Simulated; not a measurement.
**AlN: a two-dimensional strain map**

The task, for AlN: map the energy over biaxial and axial strain.

Computed with an electronic-structure code (DFT PBE, scalar-relativistic, plane waves, PAW, unless a step's input says otherwise).

### 1 The starting structure

The structure is hexagonal, space group P6_3mc (No. 186). The conventional cell has a = 3.111 Å, b = 3.111 Å, c = 4.978 Å, α = 90.00°, β = 90.00°, γ = 120.00°. Al (site symmetry 3m) has 4 N at 1.89 to 1.92 Å as nearest neighbours. N (site symmetry 3m) is surrounded by 4 Al at 1.89 to 1.92 Å.

As a file:

```xyz
4
Lattice="3.1110 0.0000 0.0000 -1.5555 2.6942 0.0000 0.0000 0.0000 4.9780" Properties=species:S:1:pos:R:3 pbc="T T T"
Al    0.0000    1.7961    0.0000
Al    1.5555    0.8981    2.4890
N     0.0000    1.7961    1.9165
N     1.5555    0.8981    4.4055
```

The cell is taken as given, not relaxed at this level.

### 2 Zero of energy

Reference values: F = -1848.4944 eV; pressure 4.05 GPa; largest force 0.180 eV/Å; gap on the mesh 4.15 eV. It was computed beforehand with the settings of the runs below.

### 3 The scan: a two-dimensional strain map

The cell is strained by p along both x and y and by q along z, with fractional coordinates fixed.

### 4 At p = -0.030, q = -0.030

Contents of input.yaml:

```yaml
crystal:
  lattice:
    - [3.017672087, 0.0, 0.0]
    - [-1.5088360435, 2.6133806877, 0.0]
    - [0.0, 0.0, 4.82866]
  atoms:
    - { symbol: Al, position: [0.3333333333, 0.6666666667, 0.0] }
    - { symbol: Al, position: [0.6666666667, 0.3333333333, 0.5] }
    - { symbol: "N", position: [0.3333333333, 0.6666666667, 0.385] }
    - { symbol: "N", position: [0.6666666667, 0.3333333333, 0.885] }
basis:
  ecutwfc: 420
kpoints:
  mp_grid: { grid: [12, 12, 6] }
hamiltonian:
  xc: pbe
scf:
  occupations: { method: gaussian, width: 0.05 }
output:
  forces: true
  stress: true
  eigenvalues: true
```

Started as:

```bash
dft run input.yaml --threads 1 --pin off --max-ram 2560MiB --backend cpu --events-out ev --progress --plain --runs-dir out
```

What it wrote (excerpt; [...] marks lines left out):

```text
Warning: RAYON_NUM_THREADS=1 ignored (pool sized by the plan → 1); use --threads N
[...]
Pseudopotentials: kind: paw
Pseudopotential: Al, paw, valence charge 3, recommended cutoff 420 eV (normal), Al.paw
Pseudopotential: N, paw, valence charge 5, recommended cutoff 420 eV (normal), N.paw
Functional definition: PBE
[...]
Crystal: 4 atoms, lattice volume = 38.080 Å³
Basis set: ecut = 420 eV, 725 PW (Γ), exchange–correlation on 48×48×72 points (8 copies of the dense FFT grid, shifted against one another)
Bands: 12, of which v1, the nominal top of the filled ones, is band 8 counted from 1 (7 counted from 0)
Symmetry: 12 space group operations
Space group: P63mc (ITA 186), of the structure as read, at distance tolerance 3.4e-5 Å
[...]
SCF converged after 6 iterations
Free energy (F): -1848.162130 eV
[...]
E sigma→0 (E₀):  -1848.162130 eV
Fermi energy:    10.721113 eV
[...]
--- Forces (eV/Å), atoms counted from 1 ---
  atom   1  Al    -0.00000000     0.00000000     0.18406364
  atom   2  Al    -0.00000000    -0.00000000     0.18406364
  atom   3  N     -0.00000000    -0.00000000    -0.18408155
  atom   4  N     -0.00000000     0.00000000    -0.18408155
[...]
--- Stress (GPa, compression-positive) ---
       28.331790       0.000000       0.000000
        0.000000      28.331790       0.000000
        0.000000       0.000000      23.671744
  P = ⅓ Tr σ = 26.7784 GPa (267.784 kbar)
--- Band table (eV; the first three rows and the last of 76) ---
  k-point 0: bands = ["-7.5722", "-5.1311", "1.7798", "7.2451", "7.2451", "7.9151", "7.9151", "8.2323", "13.2099", "15.6771", "19.6003", "19.9997"]
[...]
```

It took 3.3 s on 1 thread of Arm Neoverse V2, shared host; peak memory 0.31 GiB.

### 5 p = -0.030, q = 0.000

input.yaml, as its differences from that of step 4:

```diff
@@ -4,3 +4,3 @@
     - [-1.5088360435, 2.6133806877, 0.0]
-    - [0.0, 0.0, 4.82866]
+    - [0.0, 0.0, 4.978]
   atoms:
```

Started as:

```bash
dft run input.yaml --threads 1 --pin off --max-ram 2560MiB --backend cpu --events-out ev --progress --plain --runs-dir out
```

What it wrote (excerpt; [...] marks lines left out):

```text
[...]
SCF converged after 6 iterations
Free energy (F): -1848.274440 eV
[...]
E sigma→0 (E₀):  -1848.274440 eV
Fermi energy:    10.148117 eV
[...]
--- Forces (eV/Å), atoms counted from 1 ---
  atom   1  Al     0.00000000     0.00000000     0.60042506
  atom   2  Al    -0.00000000    -0.00000000     0.60042506
  atom   3  N     -0.00000000    -0.00000000    -0.60044593
  atom   4  N      0.00000000     0.00000000    -0.60044593
[...]
--- Stress (GPa, compression-positive) ---
       25.047596      -0.000000       0.000000
        0.000000      25.047596       0.000000
        0.000000       0.000000       7.496607
  P = ⅓ Tr σ = 19.1973 GPa (191.973 kbar)
--- Band table (eV; the first three rows and the last of 76) ---
  k-point 0: bands = ["-7.7272", "-5.5293", "1.4945", "7.0323", "7.0323", "7.6114", "7.6114", "7.7644", "12.5318", "15.3608", "18.8360", "19.7307"]
[...]
```

Wall time 3.5 s (1 thread of Arm Neoverse V2, shared host); peak memory 0.31 GiB.

### 6 p = -0.030, q = 0.030

input.yaml, as its differences from that of step 5:

```diff
@@ -4,3 +4,3 @@
     - [-1.5088360435, 2.6133806877, 0.0]
-    - [0.0, 0.0, 4.978]
+    - [0.0, 0.0, 5.12734]
   atoms:
```

Started as:

```bash
dft run input.yaml --threads 1 --pin off --max-ram 2560MiB --backend cpu --events-out ev --progress --plain --runs-dir out
```

What it wrote (excerpt; [...] marks lines left out):

```text
[...]
SCF converged after 6 iterations
Free energy (F): -1848.280460 eV
[...]
E sigma→0 (E₀):  -1848.280460 eV
Fermi energy:    9.584414 eV
[...]
--- Forces (eV/Å), atoms counted from 1 ---
  atom   1  Al     0.00000000     0.00000000     0.81327562
  atom   2  Al     0.00000000    -0.00000000     0.81327562
  atom   3  N      0.00000000    -0.00000000    -0.81328946
  atom   4  N      0.00000000     0.00000000    -0.81328946
[...]
--- Stress (GPa, compression-positive) ---
       22.202430      -0.000000      -0.000000
        0.000000      22.202430       0.000000
        0.000000       0.000000      -5.367965
  P = ⅓ Tr σ = 13.0123 GPa (130.123 kbar)
--- Band table (eV; the first three rows and the last of 76) ---
  k-point 0: bands = ["-7.8780", "-5.9026", "1.2356", "6.8263", "6.8263", "7.3166", "7.3262", "7.3262", "11.8423", "15.0599", "18.0980", "19.4739"]
[...]
```

It took 3.4 s on 1 thread of Arm Neoverse V2, shared host; peak memory 0.31 GiB.

### 7 At p = 0.000, q = -0.030

input.yaml, as its differences from that of step 6:

```diff
@@ -2,5 +2,5 @@
   lattice:
-    - [3.017672087, 0.0, 0.0]
-    - [-1.5088360435, 2.6133806877, 0.0]
-    - [0.0, 0.0, 5.12734]
+    - [3.1110021516, 0.0, 0.0]
+    - [-1.5555010758, 2.6942068945, 0.0]
+    - [0.0, 0.0, 4.82866]
   atoms:
```

Started as:

```bash
dft run input.yaml --threads 1 --pin off --max-ram 2560MiB --backend cpu --events-out ev --progress --plain --runs-dir out
```

What it wrote (excerpt; [...] marks lines left out):

```text
Warning: RAYON_NUM_THREADS=1 ignored (pool sized by the plan → 1); use --threads N
[...]
[... 4 set-up lines as earlier in the session ...]
[...]
Crystal: 4 atoms, lattice volume = 40.472 Å³
[...]
  atom   3  N     -0.00000000     0.00000000     0.26695640
  atom   4  N      0.00000000    -0.00000000     0.26695640
[...]
--- Stress (GPa, compression-positive) ---
        7.039393       0.000000       0.000000
       -0.000000       7.039393       0.000000
        0.000000       0.000000      17.484902
  P = ⅓ Tr σ = 10.5212 GPa (105.212 kbar)
--- Band table (eV; the first three rows and the last of 76) ---
  k-point 0: bands = ["-7.8759", "-5.4971", "1.4719", "6.4724", "6.4724", "7.2202", "7.2202", "7.6459", "11.9838", "14.1519", "18.5537", "18.5850"]
[...]
```

It took 3.4 s on 1 thread of Arm Neoverse V2, shared host; peak memory 0.32 GiB.

### 8 p = 0.000, q = 0.030

input.yaml, as its differences from that of step 7:

```diff
@@ -4,3 +4,3 @@
     - [-1.5555010758, 2.6942068945, 0.0]
-    - [0.0, 0.0, 4.82866]
+    - [0.0, 0.0, 5.12734]
   atoms:
```

Started as:

```bash
dft run input.yaml --threads 1 --pin off --max-ram 2560MiB --backend cpu --events-out ev --progress --plain --runs-dir out
```

What it wrote (excerpt; [...] marks lines left out):

```text
Warning: RAYON_NUM_THREADS=1 ignored (pool sized by the plan → 1); use --threads N
[...]
[... 4 set-up lines as earlier in the session ...]
[...]
Crystal: 4 atoms, lattice volume = 42.976 Å³
[...]
  atom   3  N     -0.00000000     0.00000000    -0.42238438
  atom   4  N      0.00000000    -0.00000000    -0.42238438
[...]
--- Stress (GPa, compression-positive) ---
        2.684796      -0.000000       0.000000
        0.000000       2.684796      -0.000000
        0.000000       0.000000      -8.829468
  P = ⅓ Tr σ = -1.1533 GPa (-11.533 kbar)
--- Band table (eV; the first three rows and the last of 76) ---
  k-point 0: bands = ["-8.1575", "-6.2268", "0.9457", "6.0831", "6.0831", "6.6466", "6.6466", "6.8081", "10.7601", "13.5479", "17.1200", "18.0627"]
[...]
```

It took 3.5 s on 1 thread of Arm Neoverse V2, shared host; peak memory 0.32 GiB.

### 9 Point p = 0.030, q = -0.030

input.yaml, as its differences from that of step 8:

```diff
@@ -2,5 +2,5 @@
   lattice:
-    - [3.1110021516, 0.0, 0.0]
-    - [-1.5555010758, 2.6942068945, 0.0]
-    - [0.0, 0.0, 5.12734]
+    - [3.2043322161, 0.0, 0.0]
+    - [-1.6021661081, 2.7750331013, 0.0]
+    - [0.0, 0.0, 4.82866]
   atoms:
```

Started as:

```bash
dft run input.yaml --threads 1 --pin off --max-ram 2560MiB --backend cpu --events-out ev --progress --plain --runs-dir out
```

What it wrote (excerpt; [...] marks lines left out):

```text
[...]
SCF converged after 6 iterations
Free energy (F): -1848.398688 eV
[...]
E sigma→0 (E₀):  -1848.398688 eV
Fermi energy:    8.946033 eV
[...]
--- Forces (eV/Å), atoms counted from 1 ---
  atom   1  Al    -0.00000000    -0.00000000    -0.56982303
  atom   2  Al     0.00000000     0.00000000    -0.56982303
  atom   3  N     -0.00000000     0.00000000     0.56980368
  atom   4  N      0.00000000    -0.00000000     0.56980368
[...]
--- Stress (GPa, compression-positive) ---
       -8.573699       0.000000      -0.000000
        0.000000      -8.573699      -0.000000
       -0.000000      -0.000000      12.285700
  P = ⅓ Tr σ = -1.6206 GPa (-16.206 kbar)
--- Band table (eV; the first three rows and the last of 76) ---
  k-point 0: bands = ["-8.1565", "-5.8456", "1.1859", "5.7685", "5.7685", "6.5921", "6.5921", "7.0703", "10.8218", "12.7614", "17.2846", "17.2846"]
[...]
```

Run time: 3.7 s. Hardware: 1 thread of Arm Neoverse V2, shared host; peak memory 0.32 GiB.

### 10 p = 0.030, q = 0.000

input.yaml, as its differences from that of step 9:

```diff
@@ -4,3 +4,3 @@
     - [-1.6021661081, 2.7750331013, 0.0]
-    - [0.0, 0.0, 4.82866]
+    - [0.0, 0.0, 4.978]
   atoms:
```

Started as:

```bash
dft run input.yaml --threads 1 --pin off --max-ram 2560MiB --backend cpu --events-out ev --progress --plain --runs-dir out
```

What it wrote (excerpt; [...] marks lines left out):

```text
[...]
SCF converged after 6 iterations
Free energy (F): -1848.443165 eV
[...]
E sigma→0 (E₀):  -1848.443165 eV
Fermi energy:    8.472910 eV
[...]
--- Forces (eV/Å), atoms counted from 1 ---
  atom   1  Al    -0.00000000    -0.00000000    -0.09440274
  atom   2  Al     0.00000000     0.00000000    -0.09440274
  atom   3  N     -0.00000000     0.00000000     0.09438328
  atom   4  N      0.00000000    -0.00000000     0.09438328
[...]
--- Stress (GPa, compression-positive) ---
      -10.270406       0.000000      -0.000000
        0.000000     -10.270406      -0.000000
       -0.000000      -0.000000      -1.023006
  P = ⅓ Tr σ = -7.1879 GPa (-71.879 kbar)
--- Band table (eV; the first three rows and the last of 76) ---
  k-point 0: bands = ["-8.2875", "-6.2004", "0.9185", "5.5857", "5.5857", "6.3053", "6.3053", "6.6842", "10.2616", "12.4556", "16.8843", "17.0187"]
[...]
```

It took 3.7 s on 1 thread of Arm Neoverse V2, shared host; peak memory 0.32 GiB.

### 11 At p = 0.030, q = 0.030

input.yaml, as its differences from that of step 10:

```diff
@@ -4,3 +4,3 @@
     - [-1.6021661081, 2.7750331013, 0.0]
-    - [0.0, 0.0, 4.978]
+    - [0.0, 0.0, 5.12734]
   atoms:
```

Started as:

```bash
dft run input.yaml --threads 1 --pin off --max-ram 2560MiB --backend cpu --events-out ev --progress --plain --runs-dir out
```

What it wrote (excerpt; [...] marks lines left out):

```text
[...]
SCF converged after 6 iterations
Free energy (F): -1848.389454 eV
[...]
E sigma→0 (E₀):  -1848.389454 eV
Fermi energy:    8.007220 eV
[...]
--- Forces (eV/Å), atoms counted from 1 ---
  atom   1  Al     0.00000000    -0.00000000     0.17478349
  atom   2  Al     0.00000000     0.00000000     0.17478349
  atom   3  N     -0.00000000    -0.00000000    -0.17479190
  atom   4  N      0.00000000     0.00000000    -0.17479190
[...]
--- Stress (GPa, compression-positive) ---
      -11.616676       0.000000      -0.000000
        0.000000     -11.616676      -0.000000
        0.000000      -0.000000     -11.533140
  P = ⅓ Tr σ = -11.5888 GPa (-115.888 kbar)
--- Band table (eV; the first three rows and the last of 76) ---
  k-point 0: bands = ["-8.4159", "-6.5346", "0.6761", "5.4069", "5.4069", "6.0344", "6.0344", "6.3085", "9.7059", "12.1683", "16.2097", "16.7660"]
[...]
```

Wall time 3.6 s (1 thread of Arm Neoverse V2, shared host); peak memory 0.32 GiB.

### 12 p = -0.030, q = -0.015

input.yaml, as its differences from that of step 11:

```diff
@@ -2,5 +2,5 @@
   lattice:
-    - [3.2043322161, 0.0, 0.0]
-    - [-1.6021661081, 2.7750331013, 0.0]
-    - [0.0, 0.0, 5.12734]
+    - [3.017672087, 0.0, 0.0]
+    - [-1.5088360435, 2.6133806877, 0.0]
+    - [0.0, 0.0, 4.90333]
   atoms:
```

Started as:

```bash
dft run input.yaml --threads 1 --pin off --max-ram 2560MiB --backend cpu --events-out ev --progress --plain --runs-dir out
```

What it wrote (excerpt; [...] marks lines left out):

```text
Warning: RAYON_NUM_THREADS=1 ignored (pool sized by the plan → 1); use --threads N
[...]
[... 4 set-up lines as earlier in the session ...]
[...]
Crystal: 4 atoms, lattice volume = 38.669 Å³
[...]
  atom   3  N      0.00000000     0.00000000    -0.42106135
  atom   4  N      0.00000000     0.00000000    -0.42106135
[...]
--- Stress (GPa, compression-positive) ---
       26.630541      -0.000000       0.000000
        0.000000      26.630541       0.000000
        0.000000       0.000000      15.125091
  P = ⅓ Tr σ = 22.7954 GPa (227.954 kbar)
--- Band table (eV; the first three rows and the last of 76) ---
  k-point 0: bands = ["-7.6502", "-5.3333", "1.6342", "7.1380", "7.1380", "7.7611", "7.7611", "7.9964", "12.8722", "15.5167", "19.2156", "19.8636"]
[...]
```

Wall time 3.4 s (1 thread of Arm Neoverse V2, shared host); peak memory 0.31 GiB.

### 13 Point p = -0.030, q = 0.015

input.yaml, as its differences from that of step 12:

```diff
@@ -4,3 +4,3 @@
     - [-1.5088360435, 2.6133806877, 0.0]
-    - [0.0, 0.0, 4.90333]
+    - [0.0, 0.0, 5.05267]
   atoms:
```

Started as:

```bash
dft run input.yaml --threads 1 --pin off --max-ram 2560MiB --backend cpu --events-out ev --progress --plain --runs-dir out
```

What it wrote (excerpt; [...] marks lines left out):

```text
[...]
SCF converged after 6 iterations
Free energy (F): -1848.289234 eV
[...]
E sigma→0 (E₀):  -1848.289234 eV
Fermi energy:    9.863252 eV
[...]
--- Forces (eV/Å), atoms counted from 1 ---
  atom   1  Al     0.00000000    -0.00000000     0.72921368
  atom   2  Al     0.00000000    -0.00000000     0.72921368
  atom   3  N      0.00000000    -0.00000000    -0.72923141
  atom   4  N     -0.00000000     0.00000000    -0.72923141
[...]
--- Stress (GPa, compression-positive) ---
       23.575262       0.000000       0.000000
        0.000000      23.575262       0.000000
        0.000000       0.000000       0.694445
  P = ⅓ Tr σ = 15.9483 GPa (159.483 kbar)
--- Band table (eV; the first three rows and the last of 76) ---
  k-point 0: bands = ["-7.8031", "-5.7189", "1.3620", "6.9284", "6.9284", "7.4666", "7.4666", "7.5380", "12.1885", "15.2089", "18.4639", "19.6009"]
[...]
```

Wall time 3.6 s (1 thread of Arm Neoverse V2, shared host); peak memory 0.31 GiB.

### 14 At p = -0.015, q = -0.030

input.yaml, as its differences from that of step 13:

```diff
@@ -2,5 +2,5 @@
   lattice:
-    - [3.017672087, 0.0, 0.0]
-    - [-1.5088360435, 2.6133806877, 0.0]
-    - [0.0, 0.0, 5.05267]
+    - [3.0643371193, 0.0, 0.0]
+    - [-1.5321685597, 2.6537937911, 0.0]
+    - [0.0, 0.0, 4.82866]
   atoms:
```

Started as:

```bash
dft run input.yaml --threads 1 --pin off --max-ram 2560MiB --backend cpu --events-out ev --progress --plain --runs-dir out
```

What it wrote (excerpt; [...] marks lines left out):

```text
[...]
SCF converged after 6 iterations
Free energy (F): -1848.328418 eV
[...]
E sigma→0 (E₀):  -1848.328418 eV
Fermi energy:    10.263691 eV
[...]
--- Forces (eV/Å), atoms counted from 1 ---
  atom   1  Al     0.00000000    -0.00000000    -0.06259184
  atom   2  Al    -0.00000000     0.00000000    -0.06259184
  atom   3  N     -0.00000000     0.00000000     0.06257342
  atom   4  N      0.00000000    -0.00000000     0.06257342
[...]
--- Stress (GPa, compression-positive) ---
       16.883515      -0.000000       0.000000
       -0.000000      16.883515       0.000000
        0.000000       0.000000      20.438890
  P = ⅓ Tr σ = 18.0686 GPa (180.686 kbar)
--- Band table (eV; the first three rows and the last of 76) ---
  k-point 0: bands = ["-7.7272", "-5.3166", "1.6228", "6.8495", "6.8495", "7.5585", "7.5585", "7.9379", "12.5895", "14.8967", "19.0667", "19.2774"]
[...]
```

Wall time 3.7 s (1 thread of Arm Neoverse V2, shared host); peak memory 0.31 GiB.

(Continued in part 2 of 3.)
